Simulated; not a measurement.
# Cu: substituted relatives

What happens to the structure of Cu under Cu → Ba; Cu → Li? Each swap replaces an element on all its sites; cell and atoms are relaxed again.

Computed with an electronic-structure code (DFT PBEsol, scalar-relativistic, plane waves, PAW, unless a step's input says otherwise).

3 further runs of the same task are left out: 3 set aside as unsound or not needed.

## 1. The structure to begin with

The structure is cubic, space group Fm-3m (No. 225). The conventional cell has a = 3.563 Å, b = 3.563 Å, c = 3.563 Å, α = 90.00°, β = 90.00°, γ = 90.00°. Cu (site symmetry m-3m) is surrounded by 12 Cu at 2.52 Å.

Coordinates:

```xyz
1
Lattice="0.0000 1.7817 1.7817 1.7817 0.0000 1.7817 1.7817 1.7817 0.0000" Properties=species:S:1:pos:R:3 pbc="T T T"
Cu    0.0000    0.0000    0.0000
```

It goes back to an entry of the Materials Project.

It is the result of an earlier relaxation at this level (volume 11.31 Å³/atom; gap on the mesh: none (metal)).

## 2. Swap Cu → Ba

The start of Ba: fractional positions of relaxed Cu, cell scaled by 1.404, a guess from tabulated radii.

## 3. Probe: one point at the start (Ba)

input.yaml

```yaml
crystal:
  lattice:
    - [0.0, 2.5019887934, 2.5019887934]
    - [2.5019887934, 0.0, 2.5019887934]
    - [2.5019887934, 2.5019887934, 0.0]
  atoms:
    - { symbol: Ba, position: [0.0, 0.0, 0.0] }
basis:
  ecutwfc: 420
kpoints:
  mp_grid: { grid: [6, 6, 6] }
hamiltonian:
  xc: pbesol
scf:
  occupations: { method: gaussian, width: 0.1 }
output:
  forces: true
  stress: true
  eigenvalues: true
```

Started as:

```sh
> dft run input.yaml --threads 1 --pin off --max-ram 2560MiB --backend cpu --events-out ev --progress --plain --runs-dir out
```

What it wrote (excerpt; [...] marks lines left out):

```text
[...]
SCF converged after 6 iterations
Free energy (F): -5861.912253 eV
[...]
E sigma→0 (E₀):  -5861.905281 eV
Entropy (-TS):   -0.013943 eV (-13.943 meV/atom)
Fermi energy:    13.054144 eV
[...]
--- Forces (eV/Å), atoms counted from 1 ---
  atom   1  Ba     0.00000000    -0.00000000    -0.00000000
[...]
--- Stress (GPa, compression-positive) ---
       10.217874      -0.000000      -0.000000
        0.000000      10.217874       0.000000
        0.000000      -0.000000      10.217874
  P = ⅓ Tr σ = 10.2179 GPa (102.179 kbar)
--- Band table (eV; the first three rows and the last of 16) ---
  k-point 0: bands = ["-15.4183", "1.1348", "1.1348", "1.1348", "11.0462", "15.4878", "15.4878", "15.4878", "17.4240"]
[...]
```

It took 0.53 s on 1 thread of Arm Neoverse V2, shared host; peak memory 0.25 GiB.

From the probe: pressure 10.2 GPa, largest force 0.00 eV/Å, gap on this mesh none (metal). With stress or forces this large, a rough relaxation on a coarse mesh goes ahead of the careful one.

## 4. A loose first relaxation (Ba)

input.yaml, as its differences from that of step 3:

```diff
@@ -10,3 +10,3 @@
 kpoints:
-  mp_grid: { grid: [6, 6, 6] }
+  mp_grid: { grid: [8, 8, 8] }
 hamiltonian:
@@ -19 +19,6 @@
   eigenvalues: true
+relax:
+  adjacent_minimum: "off"
+  f_tol: 0.05
+  max_steps: 60
+  cell: { stress_tol: 0.5 }
```

Started as:

```sh
> dft run input.yaml --threads 1 --pin off --max-ram 2560MiB --backend cpu --events-out ev --progress --plain --runs-dir out
```

What it wrote:

```text
Warning: RAYON_NUM_THREADS=1 ignored (pool sized by the plan → 1); use --threads N
Engine: dft, aarch64-unknown-linux-gnu
Pseudopotentials: kind: paw
Pseudopotential: Ba, paw, valence charge 10, recommended cutoff 420 eV (normal), Ba.paw
Functional definition: PBEsol
  exchange = pbesol_x
  correlation = pbesol_c
Crystal: 1 atoms, lattice volume = 31.325 Å³
Basis set: ecut = 420 eV, 609 PW (Γ), exchange–correlation on 48×48×48 points (8 copies of the dense FFT grid, shifted against one another)
Bands: 9, of which v1, the nominal top of the filled ones, is band 5 counted from 1 (4 counted from 0)
Symmetry: 48 space group operations
Space group: Fm-3m (ITA 225), of the structure as read, at distance tolerance 3.2e-5 Å
k-points: 29 of 512
Non-local potential: Ba, projectors of the file, l = 0: 3, l = 1: 2, l = 2: 2, l = 3: 2
PAW form: soft (Blöchl's): semilocal exchange-correlation on the pseudo side does not see the compensation charge
PAW frozen core: Ba, regenerated for the run's functional, and the local potential with it (the file was generated under x = pbe(κ = 0.804, μ = 0.2195149727645171), c = pbe(β = 0.06672455060314922))
PAW one-centre angular grid: Ba, 194 points (default); XC on 64 Gauss nodes
Initial density: superposition of atomic densities (neutral atoms: chi_scale 0, normalization atom), corrected by the library's trained network
Initial wavefunctions: pseudopotential atomic-orbital guess
Functional: x = pbesol(κ = 0.804, μ = 0.12345679012345678), c = pbesol(β = 0.046)
SCF iter   1: F=—  HF=-5861.990233 eV  |F-HF|=—  |Δ(HF+E_count)|=         —  Δρ=1.50e-3  dr2=4.63e-4  ethr=1.77e-3  ⟨swp⟩=7.3  Hψ=2448  notcnv=0
preconditioner: auto → none  [insulator: Δε(μ)=0.272 eV  Ē_g=13.482 eV  σ=0.100 eV  W_gap=0.82  n_scr=8 (ndim 8)  ℏωp=18.8 eV  f_vac=0.000  D(μ)=0.77/eV (n_scr^D=0)  ε∞_Penn≈2.9]
SCF iter   2: F=—  HF=-5861.990249 eV  |F-HF|=—  |Δ(HF+E_count)|=   1.56e-5  Δρ=9.41e-4  dr2=2.81e-4  ethr=4.63e-6  ⟨swp⟩=2.1  Hψ=620  notcnv=0
SCF iter   3: F=—  HF=-5861.990204 eV  |F-HF|=—  |Δ(HF+E_count)|=   4.47e-5  Δρ=4.65e-4  dr2=4.51e-5  ethr=2.81e-6  ⟨swp⟩=2.0  Hψ=398  notcnv=0
SCF iter   4: F=—  HF=-5861.990218 eV  |F-HF|=—  |Δ(HF+E_count)|=   1.45e-5  Δρ=1.06e-4  dr2=5.09e-6  ethr=4.51e-7  ⟨swp⟩=2.1  Hψ=385  notcnv=0
SCF iter   5: F=—  HF=-5861.990216 eV  |F-HF|=—  |Δ(HF+E_count)|=   2.19e-6  Δρ=3.27e-5  dr2=4.98e-7  ethr=5.09e-8  ⟨swp⟩=2.0  Hψ=403  notcnv=0
SCF iter   6: F=-5861.990216 eV  HF=-5861.990216 eV  |F-HF|=2.69e-8  |Δ(HF+E_count)|=   2.15e-7  Δρ=8.83e-6  dr2=3.69e-8  ethr=1.00e-9  ⟨swp⟩=6.1  Hψ=1580  notcnv=0
SCF 1 converged in 6 iterations: F = -5861.990216 eV  dr2 = 3.69e-8
relax step   1: F+E_penalty+E_count = -5861.99021606 eV  Δ(F+E_penalty+E_count) = +0.000e0 eV  max|allowed force component| = 0.000e0 eV/Å  Δτ_max = 0.0000 Å  P = +10.292 GPa  Ω = 31.325 Å³  (6 SCF iters, dr2 threshold 1.00e-7 eV, accepted)
Crystal: 1 atoms, lattice volume = 36.133 Å³
Basis set: ecut = 420 eV, 725 PW (Γ), exchange–correlation on 48×48×48 points (8 copies of the dense FFT grid, shifted against one another)
Initial density: handed on by an earlier stage of this run
Initial wavefunctions: those handed on with the density
iter 1 solved again at ethr=3.40e-4 eV; its pass at ethr=3.10e-3 eV (dr2=3.40e-2 eV) is discarded
SCF iter   1: F=—  HF=-5862.242613 eV  |F-HF|=—  |Δ(HF+E_count)|=         —  Δρ=8.05e-3  dr2=3.46e-2  ethr=3.40e-4  ⟨swp⟩=1.6  Hψ=3119  notcnv=0
preconditioner: auto → none  [metal: Δε(μ)=0.026 eV  Ē_g=13.289 eV  σ=0.100 eV  W_gap=0.15  n_scr=8 (ndim 8)  ℏωp=17.5 eV  f_vac=0.000  D(μ)=2.72/eV (n_scr^D=26)]
SCF iter   2: F=—  HF=-5862.227903 eV  |F-HF|=—  |Δ(HF+E_count)|=   1.47e-2  Δρ=2.04e-3  dr2=1.90e-3  ethr=3.40e-4  ⟨swp⟩=3.5  Hψ=542  notcnv=0
SCF iter   3: F=—  HF=-5862.227165 eV  |F-HF|=—  |Δ(HF+E_count)|=   7.38e-4  Δρ=4.41e-4  dr2=5.70e-5  ethr=1.90e-5  ⟨swp⟩=2.3  Hψ=423  notcnv=0
SCF iter   4: F=—  HF=-5862.227148 eV  |F-HF|=—  |Δ(HF+E_count)|=   1.78e-5  Δρ=2.71e-5  dr2=1.59e-7  ethr=5.70e-7  ⟨swp⟩=2.0  Hψ=379  notcnv=0
SCF iter   5: F=-5862.227148 eV  HF=-5862.227148 eV  |F-HF|=3.42e-10  |Δ(HF+E_count)|=   3.67e-9  Δρ=3.29e-6  dr2=2.68e-9  ethr=1.00e-9  ⟨swp⟩=8.8  Hψ=2068  notcnv=0
SCF 2 converged in 5 iterations: F = -5862.227148 eV  dr2 = 2.68e-9
relax step   2: F+E_penalty+E_count = -5862.22714751 eV  Δ(F+E_penalty+E_count) = -2.369e-1 eV  max|allowed force component| = 0.000e0 eV/Å  Δτ_max = 0.0000 Å  P = +6.740 GPa  Ω = 36.133 Å³  energy of the carried Pulay correction = -7.045e-5 eV  (5 SCF iters, dr2 threshold 1.00e-7 eV, accepted)
Crystal: 1 atoms, lattice volume = 41.409 Å³
Basis set: ecut = 420 eV, 869 PW (Γ), exchange–correlation on 48×48×48 points (8 copies of the dense FFT grid, shifted against one another)
iter 1 solved again at ethr=2.07e-4 eV; its pass at ethr=3.10e-3 eV (dr2=2.07e-2 eV) is discarded
SCF iter   1: F=—  HF=-5862.416547 eV  |F-HF|=—  |Δ(HF+E_count)|=         —  Δρ=5.78e-3  dr2=2.11e-2  ethr=2.07e-4  ⟨swp⟩=1.6  Hψ=3219  notcnv=0
preconditioner: auto → none  [metal: Δε(μ)=0.065 eV  Ē_g=12.994 eV  σ=0.100 eV  W_gap=0.35  n_scr=8 (ndim 8)  ℏωp=16.3 eV  f_vac=0.000  D(μ)=2.08/eV (n_scr^D=14)]
SCF iter   2: F=—  HF=-5862.407376 eV  |F-HF|=—  |Δ(HF+E_count)|=   9.17e-3  Δρ=1.40e-3  dr2=9.63e-4  ethr=2.07e-4  ⟨swp⟩=3.6  Hψ=550  notcnv=0
SCF iter   3: F=—  HF=-5862.406958 eV  |F-HF|=—  |Δ(HF+E_count)|=   4.17e-4  Δρ=3.28e-4  dr2=2.83e-5  ethr=9.63e-6  ⟨swp⟩=2.2  Hψ=424  notcnv=0
SCF iter   4: F=—  HF=-5862.406955 eV  |F-HF|=—  |Δ(HF+E_count)|=   2.78e-6  Δρ=5.58e-5  dr2=1.62e-6  ethr=2.83e-7  ⟨swp⟩=2.1  Hψ=408  notcnv=0
SCF iter   5: F=-5862.406955 eV  HF=-5862.406955 eV  |F-HF|=4.03e-9  |Δ(HF+E_count)|=   8.24e-7  Δρ=4.42e-6  dr2=2.77e-9  ethr=1.00e-9  ⟨swp⟩=9.7  Hψ=2183  notcnv=0
SCF 3 converged in 5 iterations: F = -5862.406955 eV  dr2 = 2.77e-9
relax step   3: F+E_penalty+E_count = -5862.40695455 eV  Δ(F+E_penalty+E_count) = -1.798e-1 eV  max|allowed force component| = 0.000e0 eV/Å  Δτ_max = 0.0000 Å  P = +4.277 GPa  Ω = 41.409 Å³  energy of the carried Pulay correction = -1.371e-4 eV  (5 SCF iters, dr2 threshold 1.00e-7 eV, accepted)
Crystal: 1 atoms, lattice volume = 47.176 Å³
Basis set: ecut = 420 eV, 941 PW (Γ), exchange–correlation on 48×48×48 points (8 copies of the dense FFT grid, shifted against one another)
iter 1 solved again at ethr=1.12e-4 eV; its pass at ethr=3.10e-3 eV (dr2=1.12e-2 eV) is discarded
SCF iter   1: F=—  HF=-5862.526120 eV  |F-HF|=—  |Δ(HF+E_count)|=         —  Δρ=4.08e-3  dr2=1.16e-2  ethr=1.12e-4  ⟨swp⟩=1.8  Hψ=3159  notcnv=0
preconditioner: auto → none  [insulator: Δε(μ)=0.166 eV  Ē_g=12.799 eV  σ=0.100 eV  W_gap=0.56  n_scr=8 (ndim 8)  ℏωp=15.3 eV  f_vac=0.000  D(μ)=1.42/eV (n_scr^D=14)  ε∞_Penn≈2.4]
SCF iter   2: F=—  HF=-5862.521355 eV  |F-HF|=—  |Δ(HF+E_count)|=   4.77e-3  Δρ=1.12e-3  dr2=6.14e-4  ethr=1.12e-4  ⟨swp⟩=3.2  Hψ=514  notcnv=0
SCF iter   3: F=—  HF=-5862.521174 eV  |F-HF|=—  |Δ(HF+E_count)|=   1.80e-4  Δρ=2.78e-4  dr2=1.93e-5  ethr=6.14e-6  ⟨swp⟩=2.1  Hψ=413  notcnv=0
SCF iter   4: F=—  HF=-5862.521184 eV  |F-HF|=—  |Δ(HF+E_count)|=   9.10e-6  Δρ=3.45e-5  dr2=7.25e-7  ethr=1.93e-7  ⟨swp⟩=2.2  Hψ=405  notcnv=0
SCF iter   5: F=-5862.521183 eV  HF=-5862.521183 eV  |F-HF|=5.86e-9  |Δ(HF+E_count)|=   3.18e-7  Δρ=4.78e-6  dr2=1.24e-8  ethr=1.00e-9  ⟨swp⟩=9.3  Hψ=2179  notcnv=0
SCF 4 converged in 5 iterations: F = -5862.521183 eV  dr2 = 1.24e-8
relax step   4: F+E_penalty+E_count = -5862.52118324 eV  Δ(F+E_penalty+E_count) = -1.142e-1 eV  max|allowed force component| = 0.000e0 eV/Å  Δτ_max = 0.0000 Å  P = +2.251 GPa  Ω = 47.176 Å³  energy of the carried Pulay correction = -2.000e-4 eV  (5 SCF iters, dr2 threshold 1.00e-7 eV, accepted)
Crystal: 1 atoms, lattice volume = 53.455 Å³
Basis set: ecut = 420 eV, 1037 PW (Γ), exchange–correlation on 48×48×48 points (8 copies of the dense FFT grid, shifted against one another)
iter 1 solved again at ethr=5.59e-5 eV; its pass at ethr=3.10e-3 eV (dr2=5.59e-3 eV) is discarded
SCF iter   1: F=—  HF=-5862.575064 eV  |F-HF|=—  |Δ(HF+E_count)|=         —  Δρ=2.81e-3  dr2=5.90e-3  ethr=5.59e-5  ⟨swp⟩=2.5  Hψ=3107  notcnv=0
preconditioner: auto → none  [metal: Δε(μ)=0.068 eV  Ē_g=12.743 eV  σ=0.100 eV  W_gap=0.37  n_scr=8 (ndim 8)  ℏωp=14.4 eV  f_vac=0.000  D(μ)=1.27/eV (n_scr^D=8)]
SCF iter   2: F=—  HF=-5862.572898 eV  |F-HF|=—  |Δ(HF+E_count)|=   2.17e-3  Δρ=8.80e-4  dr2=3.39e-4  ethr=5.59e-5  ⟨swp⟩=2.8  Hψ=467  notcnv=0
SCF iter   3: F=—  HF=-5862.572869 eV  |F-HF|=—  |Δ(HF+E_count)|=   2.85e-5  Δρ=2.47e-4  dr2=1.51e-5  ethr=3.39e-6  ⟨swp⟩=2.1  Hψ=407  notcnv=0
SCF iter   4: F=—  HF=-5862.572887 eV  |F-HF|=—  |Δ(HF+E_count)|=   1.76e-5  Δρ=2.20e-5  dr2=3.43e-7  ethr=1.51e-7  ⟨swp⟩=2.5  Hψ=400  notcnv=0
SCF iter   5: F=-5862.572887 eV  HF=-5862.572887 eV  |F-HF|=6.48e-10  |Δ(HF+E_count)|=   1.30e-7  Δρ=2.62e-6  dr2=3.72e-9  ethr=1.00e-9  ⟨swp⟩=8.7  Hψ=2012  notcnv=0
SCF 5 converged in 5 iterations: F = -5862.572887 eV  dr2 = 3.72e-9
relax step   5: F+E_penalty+E_count = -5862.57288677 eV  Δ(F+E_penalty+E_count) = -5.170e-2 eV  max|allowed force component| = 0.000e0 eV/Å  Δτ_max = 0.0000 Å  P = +0.426 GPa  Ω = 53.455 Å³  energy of the carried Pulay correction = -2.590e-4 eV  (5 SCF iters, dr2 threshold 1.00e-7 eV, accepted)
Basis set: ecut = 420 eV, 1037 PW (Γ), exchange–correlation on 60×60×60 points (8 copies of the dense FFT grid, shifted against one another)
Initial wavefunctions: pseudopotential atomic-orbital guess (no wavefunctions were taken with the density)
iter 1 solved again at ethr=1.04e-6 eV; its pass at ethr=3.10e-3 eV (dr2=1.04e-4 eV) is discarded
SCF iter   1: F=—  HF=-5862.589229 eV  |F-HF|=—  |Δ(HF+E_count)|=         —  Δρ=9.85e-4  dr2=7.98e-5  ethr=1.04e-6  ⟨swp⟩=2.0  Hψ=3133  notcnv=0
preconditioner: auto → none  [metal: Δε(μ)=0.071 eV  Ē_g=12.693 eV  σ=0.100 eV  W_gap=0.38  n_scr=8 (ndim 8)  ℏωp=14.4 eV  f_vac=0.000  D(μ)=1.26/eV (n_scr^D=8)]
SCF iter   2: F=—  HF=-5862.589311 eV  |F-HF|=—  |Δ(HF+E_count)|=   8.16e-5  Δρ=4.89e-4  dr2=1.80e-5  ethr=7.98e-7  ⟨swp⟩=1.0  Hψ=264  notcnv=0
SCF iter   3: F=—  HF=-5862.589344 eV  |F-HF|=—  |Δ(HF+E_count)|=   3.34e-5  Δρ=2.36e-5  dr2=5.21e-8  ethr=1.80e-7  ⟨swp⟩=2.5  Hψ=427  notcnv=0
SCF iter   4: F=—  HF=-5862.589344 eV  |F-HF|=—  |Δ(HF+E_count)|=   1.97e-7  Δρ=3.60e-6  dr2=2.38e-9  ethr=5.21e-10  ⟨swp⟩=2.0  Hψ=411  notcnv=0
SCF iter   5: F=-5862.589344 eV  HF=-5862.589344 eV  |F-HF|=9.09e-12  |Δ(HF+E_count)|=   4.94e-9  Δρ=1.70e-7  dr2=8.70e-12  ethr=1.00e-11  ⟨swp⟩=5.5  Hψ=1221  notcnv=0
SCF 6 converged in 5 iterations: F = -5862.589344 eV  dr2 = 8.70e-12
relax step   6: F+E_penalty+E_count = -5862.58934422 eV  Δ(F+E_penalty+E_count) = -1.646e-2 eV  max|allowed force component| = 0.000e0 eV/Å  Δτ_max = 0.0000 Å  P = +0.840 GPa  Ω = 53.455 Å³  stress off target by 8.40e-1 GPa  SCF on the basis re-selected at this cell (its energy is not comparable with the rows above)  (5 SCF iters)
basis re-selected at this cell: Δ(F+E_penalty+E_count) = -1.646e-2 eV, ΔP = +0.414 GPa vs the last step (what re-selecting the basis moved, of the pressure what is left beyond the Pulay correction that the steps carried, after the strain that the cell walked since its last selection, with what the two solves' SCF thresholds leave and, on support functions, any second-order correction that the steps lacked; it is no measure of the basis error at this ecutwfc). The dense FFT grid was sized anew with the basis: this SCF ran on 30×30×30 points, the steps before it on 24×24×24, so part of this shift can come from that change (see relax.cell in the input reference). This SCF's stress stands 8.40e-1 GPa from its target on what of the cell is left free (relax.cell.stress_tol is 5.00e-1 GPa) and its largest allowed force component is 0.00e0 eV/Å (relax.f_tol is 5.00e-2 eV/Å): not within both, so this SCF does not close the relaxation
Crystal: 1 atoms, lattice volume = 56.863 Å³
Basis set: ecut = 420 eV, 1139 PW (Γ), exchange–correlation on 60×60×60 points (8 copies of the dense FFT grid, shifted against one another)
iter 1 solved again at ethr=8.09e-6 eV; its pass at ethr=3.10e-3 eV (dr2=8.09e-4 eV) is discarded
SCF iter   1: F=—  HF=-5862.600350 eV  |F-HF|=—  |Δ(HF+E_count)|=         —  Δρ=1.12e-3  dr2=8.97e-4  ethr=8.09e-6  ⟨swp⟩=2.2  Hψ=3017  notcnv=0
preconditioner: auto → none  [metal: Δε(μ)=0.090 eV  Ē_g=2.893 eV  σ=0.100 eV  W_gap=0.47  n_scr=8 (ndim 8)  ℏωp=7.0 eV  f_vac=0.000  D(μ)=1.25/eV (n_scr^D=8)]
SCF iter   2: F=—  HF=-5862.600052 eV  |F-HF|=—  |Δ(HF+E_count)|=   2.99e-4  Δρ=3.56e-4  dr2=5.89e-5  ethr=8.09e-6  ⟨swp⟩=2.6  Hψ=431  notcnv=0
SCF iter   3: F=—  HF=-5862.600056 eV  |F-HF|=—  |Δ(HF+E_count)|=   4.21e-6  Δρ=9.20e-5  dr2=2.50e-6  ethr=5.89e-7  ⟨swp⟩=3.0  Hψ=412  notcnv=0
SCF iter   4: F=-5862.600058 eV  HF=-5862.600058 eV  |F-HF|=2.25e-9  |Δ(HF+E_count)|=   2.51e-6  Δρ=3.23e-6  dr2=5.17e-9  ethr=1.00e-9  ⟨swp⟩=5.6  Hψ=1881  notcnv=0
SCF 7 converged in 4 iterations: F = -5862.600058 eV  dr2 = 5.17e-9
relax step   7: F+E_penalty+E_count = -5862.60005850 eV  Δ(F+E_penalty+E_count) = -1.071e-2 eV  max|allowed force component| = 0.000e0 eV/Å  Δτ_max = 0.0000 Å  P = +0.196 GPa  Ω = 56.863 Å³  energy of the carried Pulay correction = -3.631e-5 eV  (4 SCF iters, dr2 threshold 1.00e-7 eV, accepted)
iter 1 solved again at ethr=2.21e-8 eV; its pass at ethr=3.10e-3 eV (dr2=2.21e-6 eV) is discarded
SCF iter   1: F=—  HF=-5862.600090 eV  |F-HF|=—  |Δ(HF+E_count)|=         —  Δρ=1.01e-5  dr2=1.10e-8  ethr=2.21e-8  ⟨swp⟩=3.1  Hψ=3346  notcnv=0
preconditioner: auto → none  [metal: Δε(μ)=0.090 eV  Ē_g=2.900 eV  σ=0.100 eV  W_gap=0.47  n_scr=8 (ndim 8)  ℏωp=7.0 eV  f_vac=0.000  D(μ)=1.24/eV (n_scr^D=8)]
SCF iter   2: F=—  HF=-5862.600090 eV  |F-HF|=—  |Δ(HF+E_count)|=   1.65e-7  Δρ=4.95e-6  dr2=2.20e-9  ethr=1.10e-10  ⟨swp⟩=2.4  Hψ=405  notcnv=0
SCF iter   3: F=-5862.600090 eV  HF=-5862.600090 eV  |F-HF|=8.19e-11  |Δ(HF+E_count)|=   3.36e-9  Δρ=6.22e-7  dr2=5.47e-11  ethr=1.00e-11  ⟨swp⟩=5.8  Hψ=1411  notcnv=0
SCF 8 converged in 3 iterations: F = -5862.600090 eV  dr2 = 5.47e-11
relax step   8: F+E_penalty+E_count = -5862.60008969 eV  Δ(F+E_penalty+E_count) = -3.119e-5 eV  max|allowed force component| = 0.000e0 eV/Å  Δτ_max = 0.0000 Å  P = +0.196 GPa  Ω = 56.863 Å³  stress off target by 1.96e-1 GPa  SCF on the basis re-selected at this cell (its energy is not comparable with the rows above)  (3 SCF iters)
basis re-selected at this cell: Δ(F+E_penalty+E_count) = -3.119e-5 eV, ΔP = -0.000 GPa vs the last step (what re-selecting the basis moved, of the pressure what is left beyond the Pulay correction that the steps carried, after the strain that the cell walked since its last selection, with what the two solves' SCF thresholds leave and, on support functions, any second-order correction that the steps lacked; it is no measure of the basis error at this ecutwfc). This SCF's stress stands 1.96e-1 GPa from its target on what of the cell is left free (relax.cell.stress_tol is 5.00e-1 GPa) and its largest allowed force component is 0.00e0 eV/Å (relax.f_tol is 5.00e-2 eV/Å): within both
SCF converged after 3 iterations
Free energy (F): -5862.600090 eV
Harris-Foulkes:  -5862.600090 eV  (|F-HF|=8.19e-11)
Internal energy: -5862.593886 eV  (E = F + TS)
E sigma→0 (E₀):  -5862.596988 eV
Entropy (-TS):   -0.006203 eV (-6.203 meV/atom)
Fermi energy:    6.518895 eV
--- Per-component energies (eV) ---
  E_band       = -76.205870
  E_kinetic    = 167.102045
  E_local      = -352.320099  (includes V_loc(G=0)·N_el)
  E_nonlocal   = 58.632222
  E_hartree    = 110.568934
  E_xc         = -165.405307
  E_vxc        = -133.734840  (∫ρ·V_xc dr)
  E_paw        = -5140.547344  (= ΣΔE_a)
  E_vpaw       = -37.022997  (= ΣTr[D̂ρ^β])
  E_aug_tail   = -0.000002  (compensation charges beyond the density's cutoff)
  E_ewald      = -540.775769
  E_core_change = 0.151433  (= ΣΔE_core)
  E_smearing   = -0.006203  (= −TS)
  E_closure    = 0.000000  (closes the sum)
  Σ components = -5862.600090   (vs F -5862.600090, Δ=0.00e0)
--- Forces (eV/Å), atoms counted from 1 ---
  atom   1  Ba     0.00000000     0.00000000    -0.00000000
  max |Σ_I F_I| component: 8.22e-32 eV/Å
--- Stress (GPa, compression-positive) ---
        0.195738      -0.000000       0.000000
       -0.000000       0.195738      -0.000000
       -0.000000      -0.000000       0.195738
  P = ⅓ Tr σ = 0.1957 GPa (1.957 kbar)
--- Band table (eV; the first three rows and the last of 29) ---
  k-point 0: bands = ["-22.1370", "-6.9983", "-6.9983", "-6.9983", "3.7177", "8.4340", "8.4340", "8.4340", "10.2100"]
  k-point 1: bands = ["-22.1278", "-7.1007", "-7.0108", "-7.0108", "4.0247", "8.0606", "8.5588", "8.5588", "9.9856"]
  k-point 2: bands = ["-22.1055", "-7.3360", "-7.0405", "-7.0405", "4.7674", "7.5839", "8.6118", "8.6118", "10.0347"]
  k-point 28: bands = ["-22.0528", "-7.4200", "-7.4200", "-7.2393", "6.4458", "7.3552", "7.3552", "8.8616", "12.0202"]
--- Relaxed structure (6 steps of the walk, 6 accepted, 2 SCFs on fresh bases) ---
  F+E_penalty+E_count = -5862.60008969 eV   max|allowed force component| = 0.000e0 eV/Å   (the final SCF, on the basis selected at the relaxed cell)
  cell:  # Å, volume = 56.8634 Å³
    - [2.4585170058721224e-33, 3.0521147701576634, 3.0521147701576634]
    - [3.0521147701576634, -8.279979553455355e-35, 3.0521147701576634]
    - [3.0521147701576634, 3.0521147701576634, 1.5222423948275575e-33]
  atoms:
    - { symbol: Ba, position: [0.0, 0.0, 0.0] }
```

It took 6.5 s on 1 thread of Arm Neoverse V2, shared host; peak memory 0.3 GiB.

The steps of the relaxation:

```
step  energy from step 1 (eV/cell)  largest force component (eV/Å)  pressure (GPa)  volume (Å³)
   1                        0.0000                          0.0000           10.29        31.32
   2                       -0.2369                          0.0000            6.74        36.13
   3                       -0.4167                          0.0000            4.28        41.41
   4                       -0.5310                          0.0000            2.25        47.18
   5                       -0.5827                          0.0000            0.43        53.46
   6                       -0.5991                          0.0000            0.84        53.46
   7                       -0.6098                          0.0000            0.20        56.86
   8                       -0.6099                          0.0000            0.20        56.86
```

Step 1 is the start. Steps 6, 8 each repeat the geometry before them on a plane-wave basis chosen anew, so the energy can jump there without any move.

Lengths and angles in the start's conventional setting:

|  | before | after | change |
| --- | --- | --- | --- |
| a (Å) | 5.004 | 6.104 | +22.0 % |
| b (Å) | 5.004 | 6.104 | +22.0 % |
| c (Å) | 5.004 | 6.104 | +22.0 % |
| volume (Å³/atom) | 31.32 | 56.86 | +81.5 % |
| shortest distance (Å) | 3.538 | 4.316 | +22.0 % |
| space group (0.01 Å) | Fm-3m | Fm-3m | same |

The run keeps the 48 symmetry operations of the start, so it could not have lowered the symmetry.

(Part 1 of 4 ends here.)
